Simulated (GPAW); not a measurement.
The system is GaGe.

```
Ge Ga
1.0
     0.00000    2.89784    2.89784
     2.89784    0.00000    2.89784
     2.89784    2.89784    0.00000
Ge Ga
1 1
Direct
  0.00000 0.00000 0.00000
  0.25000 0.25000 0.25000
```

The cell comes from a database or a generator and needn't be the stable form of this composition.

- Program: GPAW 26.7.0
- Task: relaxation of cell and atoms
- Functional: PBEsol
- Potentials or basis: PAW data sets generated in the run's folder for this functional
- Cutoff: 600 eV
- Basis: pw
- k mesh: 8 × 8 × 8
- Occupations: fermi-dirac, width 0.05 eV
- Spin: no spin polarisation

At the start: pressure -1.8 GPa; volume 24.33 Å³/atom.

**Question.** Where does the relaxation end?

**Answer.** Over 3 steps the energy falls by 4.6 meV/atom and the volume is 23.49 Å³/atom (-3.5 %); space group F-43m (No. 216, to 0.05 Å).

The path:
| step | energy change (eV) | largest force (eV/Å) | pressure (GPa) | volume (Å³) |
| --- | --- | --- | --- | --- |
| 1 | 0.0000 | 0.0000 | -1.77 | 48.67 |
| 2 | -0.0028 | 0.0000 | -1.49 | 48.39 |
| 3 | -0.0091 | 0.0000 | 0.08 | 46.99 |

Final structure:
```xyz
2
Lattice="0.0000 2.8641 2.8641 2.8641 0.0000 2.8641 2.8641 2.8641 0.0000" Properties=species:S:1:pos:R:3 pbc="T T T"
Ge    0.0000    0.0000    0.0000
Ga    1.4321    1.4321    1.4321
```

Caveat: the real-space grid changes only in steps as the cell moves.

The PBEsol cell relaxation behind this (2 atoms in its input) took 24 s of wall time on one thread of Arm Neoverse V2. The host was shared with other jobs, which can slow a run.
